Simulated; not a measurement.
# C₃H₅IO: one molecule under many settings

Aim: run C₃H₅IO under a spread of inputs, and see what each costs and gives.

Method: the settings change from run to run; program: unnamed code, Gaussian basis.

**1. The relaxed structure**

The geometry comes from an earlier relaxation with PBE0-D4 in a triple-zeta def2 set; it is a stationary point, not always the lowest conformer. I takes a core potential in def2 sets; no spin-orbit term is included.

SMILES `O/C=C/CI`, 10 atoms, charge 0, spin multiplicity 1.

Atoms are counted from 1 here; the program's logs count them from 0.

Bond lengths: O1–C2 1.345 Å, O1–H6 0.963 Å, C2–C3 1.333 Å, C2–H7 1.085 Å, C3–C4 1.465 Å, C3–H8 1.087 Å, C4–I5 2.189 Å, C4–H9 1.087 Å, C4–H10 1.087 Å. Angles: C2–O1–H6 109.6°, O1–C2–C3 126.8°, O1–C2–H7 111.2°, C3–C2–H7 122.0°, C2–C3–C4 122.1°, C2–C3–H8 120.0°, C4–C3–H8 117.8°, C3–C4–I5 112.5°, C3–C4–H9 113.7°, C3–C4–H10 113.1°, I5–C4–H9 102.3°, I5–C4–H10 104.3°, H9–C4–H10 110.0°.

Geometry (Å):

```mol
C3H5IO
  3D, bonds by distance, orders not assigned

 10  9  0  0  0  0  0  0  0  0999 V2000
   -0.4663    0.6737    2.2371 O   0  0
    0.1766    0.2608    1.1306 C   0  0
   -0.3781   -0.1067   -0.0244 C   0  0
    0.4241   -0.5479   -1.1686 C   0  0
    0.4401    0.9181   -2.7943 I   0  0
   -1.4151    0.6920    2.0720 H   0  0
    1.2516    0.2541    1.2796 H   0  0
   -1.4582   -0.0712   -0.1451 H   0  0
    0.0344   -1.4355   -1.6599 H   0  0
    1.4741   -0.6887   -0.9241 H   0  0
  1  2  8  0
  2  3  8  0
  3  4  8  0
  4  5  8  0
  1  6  8  0
  2  7  8  0
  3  8  8  0
  4  9  8  0
  4 10  8  0
M  END
```

**2. PBEsol/def2-SVP**

Options: charge +1, multiplicity 2, D3(BJ) with three-body dispersion.

in.yaml reads:

```yaml
crystal:
  periodic: [false, false, false]
  atoms:
    - {symbol: O, position_ang: [-0.466251, 0.673663, 2.237073]}
    - {symbol: C, position_ang: [0.176575, 0.260832, 1.130586]}
    - {symbol: C, position_ang: [-0.378087, -0.106658, -0.024392]}
    - {symbol: C, position_ang: [0.424138, -0.547876, -1.168574]}
    - {symbol: I, position_ang: [0.440129, 0.918120, -2.794327]}
    - {symbol: H, position_ang: [-1.415124, 0.692004, 2.072013]}
    - {symbol: H, position_ang: [1.251574, 0.254072, 1.279635]}
    - {symbol: H, position_ang: [-1.458205, -0.071154, -0.145067]}
    - {symbol: H, position_ang: [0.034377, -1.435492, -1.659885]}
    - {symbol: H, position_ang: [1.474072, -0.688709, -0.924064]}
basis:
  gaussian: {orbitals: def2-SVP}
total_charge: 1
magnetization: {spin_polarized: true, initial_magnetization: 1}
hamiltonian: {xc: {name: PBEsol}, dispersion: d3bjatm}
output: {forces: true}
```

On the command line:

```console
$ dft run in.yaml --threads 4 --pin off --events-out ev --progress --plain --max-ram 10444MiB
```

Output:

```text
Functional definition: PBEsol
  name "PBEsol"
  cite "Perdew et al., Phys. Rev. Lett. 100, 136406 (2008) doi:10.1103/PhysRevLett.100.136406"
  cite "Perdew, Burke & Ernzerhof, Phys. Rev. Lett. 77, 3865 (1996) doi:10.1103/PhysRevLett.77.3865"
  parent pbesol
  exchange = pbesol_x
  correlation = pbesol_c
1223 factors; their error is unknown
mean field evaluation 1: about -13253.1437 eV, gradient 8.3e1 eV
mean field evaluation 2: about -12606.7330 eV, gradient 2.9e2 eV
mean field evaluation 4: about -13271.4293 eV, gradient 6.4e1 eV
mean field evaluation 8: about -13292.2443 eV, gradient 6.1e0 eV
mean field evaluation 16: about -13292.5907 eV, gradient 5.8e-2 eV
mean field evaluation 32: about -13292.5907 eV, gradient 3.3e-6 eV
mean field -13292.59071167 eV, -488.4936986124 hartree, gradient 3.3e-6 eV, S^2 0.751656; 4 other end points of the search recorded, 0 dependent functions left out
the calculation of the forces begins
reference -13292.59074376 eV, -488.4936997917 hartree; 28, 27 occupied and 79, 80 virtual orbitals, 1223 factors
Total energy: -13292.68486590 eV, -488.4971587166 hartree
Atom 0 at    -0.466251     0.673663     2.237073 Å, force     1.738738    -0.682421    -1.403054 eV/Å
Atom 1 at     0.176575     0.260832     1.130586 Å, force     0.172821     1.477770     3.717863 eV/Å
Atom 2 at    -0.378087    -0.106658    -0.024392 Å, force    -0.862798    -0.278330    -2.810964 eV/Å
Atom 3 at     0.424138    -0.547876    -1.168574 Å, force     0.030663    -0.122458     0.270536 eV/Å
Atom 4 at     0.440129     0.918120    -2.794327 Å, force    -0.234952     0.298254     0.283936 eV/Å
Atom 5 at    -1.415124     0.692004     2.072013 Å, force    -1.248670     0.081877    -0.001707 eV/Å
Atom 6 at     1.251574     0.254072     1.279635 Å, force     0.788124     0.001688     0.176097 eV/Å
Atom 7 at    -1.458205    -0.071154    -0.145067 Å, force    -0.765421    -0.014759    -0.085154 eV/Å
Atom 8 at     0.034377    -1.435492    -1.659885 Å, force    -0.332490    -0.627441    -0.283808 eV/Å
Atom 9 at     1.474072    -0.688709    -0.924064 Å, force     0.713986    -0.134180     0.136254 eV/Å
Dipole moment:    -0.359005    -0.385059     1.024797 e Å
```

Wall time 1.6 s (4 threads of AMD EPYC 9R45, shared host).

Largest force 4.005 eV/Å, ⟨S²⟩ 0.752.

**3. wB97M-V/def2-SVP**

Set apart from the defaults: atoms shaken by 0.03 Å.

in.yaml reads:

```yaml
crystal:
  periodic: [false, false, false]
  atoms:
    - {symbol: O, position_ang: [-0.468512, 0.651143, 2.235398]}
    - {symbol: C, position_ang: [0.184316, 0.247814, 1.161774]}
    - {symbol: C, position_ang: [-0.427885, -0.136780, -0.051548]}
    - {symbol: C, position_ang: [0.467904, -0.569361, -1.149781]}
    - {symbol: I, position_ang: [0.470138, 0.894488, -2.789188]}
    - {symbol: H, position_ang: [-1.421922, 0.671613, 2.046203]}
    - {symbol: H, position_ang: [1.215766, 0.266293, 1.287132]}
    - {symbol: H, position_ang: [-1.455388, -0.093952, -0.126027]}
    - {symbol: H, position_ang: [0.031977, -1.426481, -1.650345]}
    - {symbol: H, position_ang: [1.443258, -0.664478, -0.924471]}
basis:
  gaussian: {orbitals: def2-SVP}
hamiltonian: {xc: {name: wB97M-V}}
```

Launched as before.

Output:

```text
Functional definition: wB97M-V
  name "wB97M-V"
  cite "Mardirossian & Head-Gordon, J. Chem. Phys. 144, 214110 (2016) doi:10.1063/1.4952647"
  cite "Becke, J. Chem. Phys. 107, 8554 (1997) doi:10.1063/1.475007"
  cite "Vydrov & Van Voorhis, J. Chem. Phys. 133, 244103 (2010) doi:10.1063/1.3521275"
  # Of w^i u^j: cxij and so on, Table III.
  parameter omega = 0.3/bohr
  parameter cx = 0.15
  parameter cx01 = 1.007
  parameter cx10 = 0.259
  parameter css00 = 0.443
  parameter css04 = -1.437
  parameter css10 = -4.535
  parameter css20 = -3.390
  parameter css43 = 4.278
  parameter cos00 = 1.000
  parameter cos10 = 1.358
  parameter cos20 = 2.924
  parameter cos21 = -8.812
  parameter cos60 = -1.390
  parameter cos61 = 9.142
  parameter b = 6.0
  parameter c = 0.01
  gx(w, u) = 1 - cx + cx01*u + cx10*w
  gss(w, u) = css00 + css04*u^4 + css10*w + css20*w^2 + css43*w^4*u^3
  gos(w, u) = cos00 + cos10*w + (cos20 + cos21*u)*w^2 + (cos60 + cos61*u)*w^6
  exchange = spin_sum(e_x_unif_sr(omega)*gx(b97_w, b97_u_x)) + cx*exact_x_sr(omega) + exact_x_lr(omega)
  correlation = spin_sum(e_c_pw_mod_same_spin*gss(b97_w, b97_u_same))
      + integral(e_c_pw_mod_opposite_spin*gos(b97_w_opposite, b97_u_opposite)) + vv10(b, c)
1248 factors; their error is unknown
276 factors; integrals over basis functions are off by at most 9.9e-6 eV
mean field evaluation 1: about -13329.7542 eV, gradient 3.5e1 eV
mean field evaluation 2: about -13331.0014 eV, gradient 2.7e1 eV
mean field evaluation 4: about -13332.4048 eV, gradient 1.2e0 eV
mean field evaluation 8: about -13332.4107 eV, gradient 5.0e-2 eV
mean field evaluation 16: about -13332.4652 eV, gradient 7.3e-5 eV
mean field -13332.46521960 eV, -489.9590597507 hartree, gradient 2.4e-5 eV, S^2 0.000000; 0 other end points of the search recorded, 0 dependent functions left out
reference -13332.46525722 eV, -489.9590611332 hartree; 28, 28 occupied and 79, 79 virtual orbitals, 1248 factors
Total energy: -13332.46525722 eV, -489.9590611332 hartree
```

Run time: 1.6 s. Hardware: 4 threads of AMD EPYC 9R45, shared host.

**4. B2GP-PLYP/def2-mTZVP**

This run has charge -1, multiplicity 2, finite nuclei.

in.yaml reads:

```yaml
crystal:
  periodic: [false, false, false]
  atoms:
    - {symbol: O, position_ang: [-0.466251, 0.673663, 2.237073]}
    - {symbol: C, position_ang: [0.176575, 0.260832, 1.130586]}
    - {symbol: C, position_ang: [-0.378087, -0.106658, -0.024392]}
    - {symbol: C, position_ang: [0.424138, -0.547876, -1.168574]}
    - {symbol: I, position_ang: [0.440129, 0.918120, -2.794327]}
    - {symbol: H, position_ang: [-1.415124, 0.692004, 2.072013]}
    - {symbol: H, position_ang: [1.251574, 0.254072, 1.279635]}
    - {symbol: H, position_ang: [-1.458205, -0.071154, -0.145067]}
    - {symbol: H, position_ang: [0.034377, -1.435492, -1.659885]}
    - {symbol: H, position_ang: [1.474072, -0.688709, -0.924064]}
basis:
  gaussian: {orbitals: def2-mTZVP, nuclear_model: gaussian}
total_charge: -1
magnetization: {spin_polarized: true, initial_magnetization: 1}
hamiltonian: {xc: {name: B2GP-PLYP}}
```

The command is unchanged.

Output:

```text
Functional definition: B2GP-PLYP
  name "B2GP-PLYP"
  cite "Karton, Tarnopolsky, Lamère, Schatz & Martin, J. Phys. Chem. A 112, 12868 (2008) doi:10.1021/jp801805p"
  cite "Becke, Phys. Rev. A 38, 3098 (1988) doi:10.1103/PhysRevA.38.3098"
  cite "Lee, Yang & Parr, Phys. Rev. B 37, 785 (1988) doi:10.1103/PhysRevB.37.785"
  parameter a = 0.65
  parameter c = 0.36
  exchange = (1 - a)*b88_x + a*exact_x
  correlation = (1 - c)*lyp_c + c*(mp2_os + mp2_ss)
1253 factors; integrals over basis functions are off by at most 1.2e-3 eV
mean field evaluation 1: about -13310.9990 eV, gradient 2.1e1 eV
mean field evaluation 2: about -13311.1679 eV, gradient 2.1e1 eV
mean field evaluation 4: about -13313.3383 eV, gradient 3.6e0 eV
mean field evaluation 8: about -13313.4283 eV, gradient 3.0e-1 eV
mean field evaluation 16: about -13313.4336 eV, gradient 2.1e-2 eV
mean field evaluation 32: about -13313.4336 eV, gradient 7.1e-6 eV
mean field -13313.43363389 eV, -489.2596618759 hartree, gradient 7.1e-6 eV, S^2 0.789883; 0 other end points of the search recorded, 0 dependent functions left out
8 core orbitals not correlated: weight in the atoms' cores, before any rotation towards them, 1.000 or more for the frozen orbitals, at most 0.000 for the correlated occupied ones
reference -13313.43375332 eV, -489.2596662650 hartree; 21, 20 occupied and 103, 104 virtual orbitals, 1253 factors
second order -24.38861264 eV of doubles, -0.00000000 eV of singles
Total energy: -13322.21365387 eV, -489.5823216589 hartree
```

It took 2.1 s on 4 threads of AMD EPYC 9R45, shared host.

⟨S²⟩ 0.790.

**5. B97M-V/x2c-TZVPPall**

Options: charge +1, multiplicity 2.

in.yaml: that of step 4 with these lines changed.

```diff
@@ -14,5 +14,6 @@
 basis:
-  gaussian: {orbitals: def2-mTZVP, nuclear_model: gaussian}
-total_charge: -1
+  gaussian: {orbitals: x2c-TZVPPall}
+total_charge: 1
 magnetization: {spin_polarized: true, initial_magnetization: 1}
-hamiltonian: {xc: {name: B2GP-PLYP}}
+hamiltonian: {xc: {name: B97M-V}}
+output: {forces: true}
```

Same command.

Output:

```text
Functional definition: B97M-V
  name "B97M-V"
  cite "Mardirossian & Head-Gordon, J. Chem. Phys. 142, 074111 (2015) doi:10.1063/1.4907719"
  cite "Becke, J. Chem. Phys. 107, 8554 (1997) doi:10.1063/1.475007"
  cite "Vydrov & Van Voorhis, J. Chem. Phys. 133, 244103 (2010) doi:10.1063/1.3521275"
  # Of w^i u^j: cxij and so on, Table III.
  parameter cx00 = 1.000
  parameter cx01 = 1.308
  parameter cx02 = 1.901
  parameter cx10 = 0.416
  parameter cx11 = 3.070
  parameter css00 = 1.000
  parameter css02 = -1.855
  parameter css10 = -5.668
  parameter css32 = -20.497
  parameter css42 = -20.364
  parameter cos00 = 1.000
  parameter cos01 = 1.573
  parameter cos03 = -6.298
  parameter cos10 = 2.535
  parameter cos32 = -6.427
  parameter b = 6.0
  parameter c = 0.01
  gx(w, u) = cx00 + cx01*u + cx02*u^2 + (cx10 + cx11*u)*w
  gss(w, u) = css00 + css02*u^2 + css10*w + (css32*w^3 + css42*w^4)*u^2
  gos(w, u) = cos00 + cos01*u + cos03*u^3 + cos10*w + cos32*w^3*u^2
  exchange = spin_sum(e_x_unif_s*gx(b97_w, b97_u_x))
  correlation = spin_sum(e_c_pw_mod_same_spin*gss(b97_w, b97_u_same))
      + integral(e_c_pw_mod_opposite_spin*gos(b97_w_opposite, b97_u_opposite)) + vv10(b, c)
1477 factors; their error is unknown
mean field evaluation 1: about -198763.3505 eV, gradient 1.0e2 eV
mean field evaluation 2: about -197471.7199 eV, gradient 3.3e2 eV
mean field evaluation 4: about -198796.4489 eV, gradient 8.0e1 eV
mean field evaluation 8: about -198831.3268 eV, gradient 2.7e0 eV
mean field evaluation 16: about -198831.3802 eV, gradient 9.6e-2 eV
mean field evaluation 32: about -198831.3480 eV, gradient 8.8e-5 eV
mean field -198831.34802177 eV, -7306.9172670716 hartree, gradient 9.7e-6 eV, S^2 0.756190; 6 other end points of the search recorded, 0 dependent functions left out
the calculation of the forces begins
reference -198831.34807413 eV, -7306.9172689962 hartree; 42, 41 occupied and 212, 213 virtual orbitals, 1477 factors
Total energy: -198831.34807413 eV, -7306.9172689962 hartree
Relativity: scalar
Atom 0 at    -0.466251     0.673663     2.237073 Å, force     0.858060    -0.752064    -1.733334 eV/Å
Atom 1 at     0.176575     0.260832     1.130586 Å, force     0.717167     1.316848     3.097735 eV/Å
Atom 2 at    -0.378087    -0.106658    -0.024392 Å, force    -1.208164    -0.093437    -2.411613 eV/Å
Atom 3 at     0.424138    -0.547876    -1.168574 Å, force     0.405762    -0.942301     0.287691 eV/Å
Atom 4 at     0.440129     0.918120    -2.794327 Å, force    -0.250619     0.244507     0.426442 eV/Å
Atom 5 at    -1.415124     0.692004     2.072013 Å, force    -0.250018     0.054659     0.140786 eV/Å
Atom 6 at     1.251574     0.254072     1.279635 Å, force    -0.254963     0.007802     0.036259 eV/Å
Atom 7 at    -1.458205    -0.071154    -0.145067 Å, force     0.196289    -0.036991     0.036146 eV/Å
Atom 8 at     0.034377    -1.435492    -1.659885 Å, force     0.007239     0.192832     0.167848 eV/Å
Atom 9 at     1.474072    -0.688709    -0.924064 Å, force    -0.220753     0.008145    -0.047959 eV/Å
Dipole moment:    -0.335917    -0.406159     0.994909 e Å
```

It took 23 s on 4 threads of AMD EPYC 9R45, shared host; peak memory 1.1 GiB.

Largest force 3.442 eV/Å, ⟨S²⟩ 0.756.

**6. r2SCAN0/x2c-TZVPPall**

This run has D3(BJ) with three-body dispersion.

in.yaml: that of step 5 with these lines changed.

```diff
@@ -15,5 +15,3 @@
   gaussian: {orbitals: x2c-TZVPPall}
-total_charge: 1
-magnetization: {spin_polarized: true, initial_magnetization: 1}
-hamiltonian: {xc: {name: B97M-V}}
+hamiltonian: {xc: {name: r2SCAN0}, dispersion: d3bjatm}
 output: {forces: true}
```

Same command.

Output:

```text
Functional definition: r2SCAN0
  name "r2SCAN0"
  cite "Bursch, Neugebauer, Ehlert & Grimme, J. Chem. Phys. 156, 134105 (2022) doi:10.1063/5.0086040"
  cite "Furness, Kaplan, Ning, Perdew & Sun, J. Phys. Chem. Lett. 11, 8208 (2020) doi:10.1021/acs.jpclett.0c02405"
  cite "Furness, Kaplan, Ning, Perdew & Sun, J. Phys. Chem. Lett. 11, 9248 (2020) doi:10.1021/acs.jpclett.0c03077"
  parent r2scan
  parameter a = 0.25
  parameter k0 = 0.174
  parameter k1 = 0.065
  parameter a1 = 4.9479
  exchange = (1 - a)*r2scan_x(k0 = k0, k1 = k1, a1 = a1) + a*exact_x
  correlation = r2scan_c
1593 factors; their error is unknown
mean field evaluation 1: about -198862.8179 eV, gradient 5.8e1 eV
mean field evaluation 2: about -198858.4908 eV, gradient 7.0e1 eV
mean field evaluation 4: about -198870.2958 eV, gradient 4.2e0 eV
mean field evaluation 8: about -198870.3188 eV, gradient 3.7e-1 eV
mean field evaluation 16: about -198870.5654 eV, gradient 4.3e-4 eV
mean field -198870.56536605 eV, -7308.3584778916 hartree, gradient 2.1e-5 eV, S^2 0.000000; 0 other end points of the search recorded, 0 dependent functions left out
the calculation of the forces begins
reference -198870.56537411 eV, -7308.3584781877 hartree; 42, 42 occupied and 212, 212 virtual orbitals, 1593 factors
Total energy: -198870.64074323 eV, -7308.3612479518 hartree
Relativity: scalar
Atom 0 at    -0.466251     0.673663     2.237073 Å, force    -0.292371    -0.043470    -0.195933 eV/Å
Atom 1 at     0.176575     0.260832     1.130586 Å, force     0.024850    -0.034731    -0.114323 eV/Å
Atom 2 at    -0.378087    -0.106658    -0.024392 Å, force    -0.036086     0.050643     0.170065 eV/Å
Atom 3 at     0.424138    -0.547876    -1.168574 Å, force     0.081158    -0.168647     0.037488 eV/Å
Atom 4 at     0.440129     0.918120    -2.794327 Å, force    -0.001684     0.003970    -0.002382 eV/Å
Atom 5 at    -1.415124     0.692004     2.072013 Å, force     0.360208    -0.009976     0.054657 eV/Å
Atom 6 at     1.251574     0.254072     1.279635 Å, force    -0.191979     0.000496    -0.025530 eV/Å
Atom 7 at    -1.458205    -0.071154    -0.145067 Å, force     0.180443     0.002663     0.022865 eV/Å
Atom 8 at     0.034377    -1.435492    -1.659885 Å, force     0.066766     0.165698     0.091744 eV/Å
Atom 9 at     1.474072    -0.688709    -0.924064 Å, force    -0.191307     0.033354    -0.038651 eV/Å
Dipole moment:    -0.212641    -0.264958     0.333749 e Å
```

It took 3.5 s on 4 threads of AMD EPYC 9R45, shared host; peak memory 0.88 GiB.

Largest force 0.364 eV/Å, dipole 2.29 D.

**7. wB97X-V/def2-SVPD**

Options: density fitting with def2-universal-jkfit.

in.yaml: that of step 6 with these lines changed.

```diff
@@ -14,4 +14,3 @@
 basis:
-  gaussian: {orbitals: x2c-TZVPPall}
-hamiltonian: {xc: {name: r2SCAN0}, dispersion: d3bjatm}
-output: {forces: true}
+  gaussian: {orbitals: def2-SVPD, fitting: {mean_field: def2-universal-jkfit}}
+hamiltonian: {xc: {name: wB97X-V}}
```

Same command.

Output:

```text
Functional definition: wB97X-V
  name "wB97X-V"
  cite "Mardirossian & Head-Gordon, Phys. Chem. Chem. Phys. 16, 9904 (2014) doi:10.1039/C3CP54374A"
  cite "Becke, J. Chem. Phys. 107, 8554 (1997) doi:10.1063/1.475007"
  cite "Vydrov & Van Voorhis, J. Chem. Phys. 133, 244103 (2010) doi:10.1063/1.3521275"
  parameter omega = 0.3/bohr
  parameter cx = 0.167
  parameter cx1 = 0.603
  parameter cx2 = 1.194
  parameter css0 = 0.556
  parameter css1 = -0.257
  parameter cos0 = 1.219
  parameter cos1 = -1.850
  parameter b = 6.0
  parameter c = 0.01
  exchange = spin_sum(e_x_unif_sr(omega)*poly(b97_u_x, 1 - cx, cx1, cx2)) + cx*exact_x_sr(omega) + exact_x_lr(omega)
  correlation = spin_sum(e_c_pw_same_spin*poly(b97_u_same, css0, css1))
      + integral(e_c_pw_opposite_spin*poly(b97_u_opposite, cos0, cos1)) + vv10(b, c)
610 factors; integrals over basis functions are off by at most 2.3e-1 eV
610 factors; integrals over basis functions are off by at most 1.2e-4 eV
mean field evaluation 1: about -13331.5587 eV, gradient 3.6e1 eV
mean field evaluation 2: about -13332.6504 eV, gradient 3.1e1 eV
mean field evaluation 4: about -13334.2963 eV, gradient 1.6e0 eV
mean field evaluation 8: about -13334.3059 eV, gradient 4.3e-2 eV
mean field evaluation 16: about -13334.3059 eV, gradient 2.8e-5 eV
mean field -13334.30590916 eV, -490.0267038445 hartree, gradient 2.8e-5 eV, S^2 0.000000; 0 other end points of the search recorded, 0 dependent functions left out
reference -13334.30590596 eV, -490.0267037268 hartree; 28, 28 occupied and 130, 130 virtual orbitals, 610 factors
Total energy: -13334.30590596 eV, -490.0267037268 hartree
```

It took 2.2 s on 4 threads of AMD EPYC 9R45, shared host.

**8. rPW86-PBE/def2-mTZVP**

Options: D3(BJ) with three-body dispersion.

in.yaml: that of step 7 with these lines changed.

```diff
@@ -14,3 +14,3 @@
 basis:
-  gaussian: {orbitals: def2-SVPD, fitting: {mean_field: def2-universal-jkfit}}
-hamiltonian: {xc: {name: wB97X-V}}
+  gaussian: {orbitals: def2-mTZVP}
+hamiltonian: {xc: {name: rPW86-PBE}, dispersion: d3bjatm}
```

Same command.

Output:

```text
Functional definition: rPW86-PBE
  name "rPW86-PBE"
  cite "Murray, Lee & Langreth, J. Chem. Theory Comput. 5, 2754 (2009) doi:10.1021/ct900365q"
  cite "Perdew, Burke & Ernzerhof, Phys. Rev. Lett. 77, 3865 (1996) doi:10.1103/PhysRevLett.77.3865"
  parent pbe
  exchange = rpw86_x
  correlation = pbe_c
1237 factors; their error is unknown
mean field evaluation 1: about -13339.9187 eV, gradient 8.5e1 eV
mean field evaluation 2: about -13271.3640 eV, gradient 1.7e2 eV
mean field evaluation 4: about -13355.2917 eV, gradient 2.6e1 eV
mean field evaluation 8: about -13357.1002 eV, gradient 2.3e-1 eV
mean field evaluation 16: about -13357.0538 eV, gradient 3.4e-4 eV
mean field -13357.05375926 eV, -490.8626719167 hartree, gradient 6.2e-5 eV, S^2 0.000000; 0 other end points of the search recorded, 0 dependent functions left out
reference -13357.05386206 eV, -490.8626756945 hartree; 28, 28 occupied and 104, 104 virtual orbitals, 1237 factors
Total energy: -13357.28505769 eV, -490.8711719771 hartree
```

Run time: 1.2 s. Hardware: 4 threads of AMD EPYC 9R45, shared host.

[end of part 1 of 2]
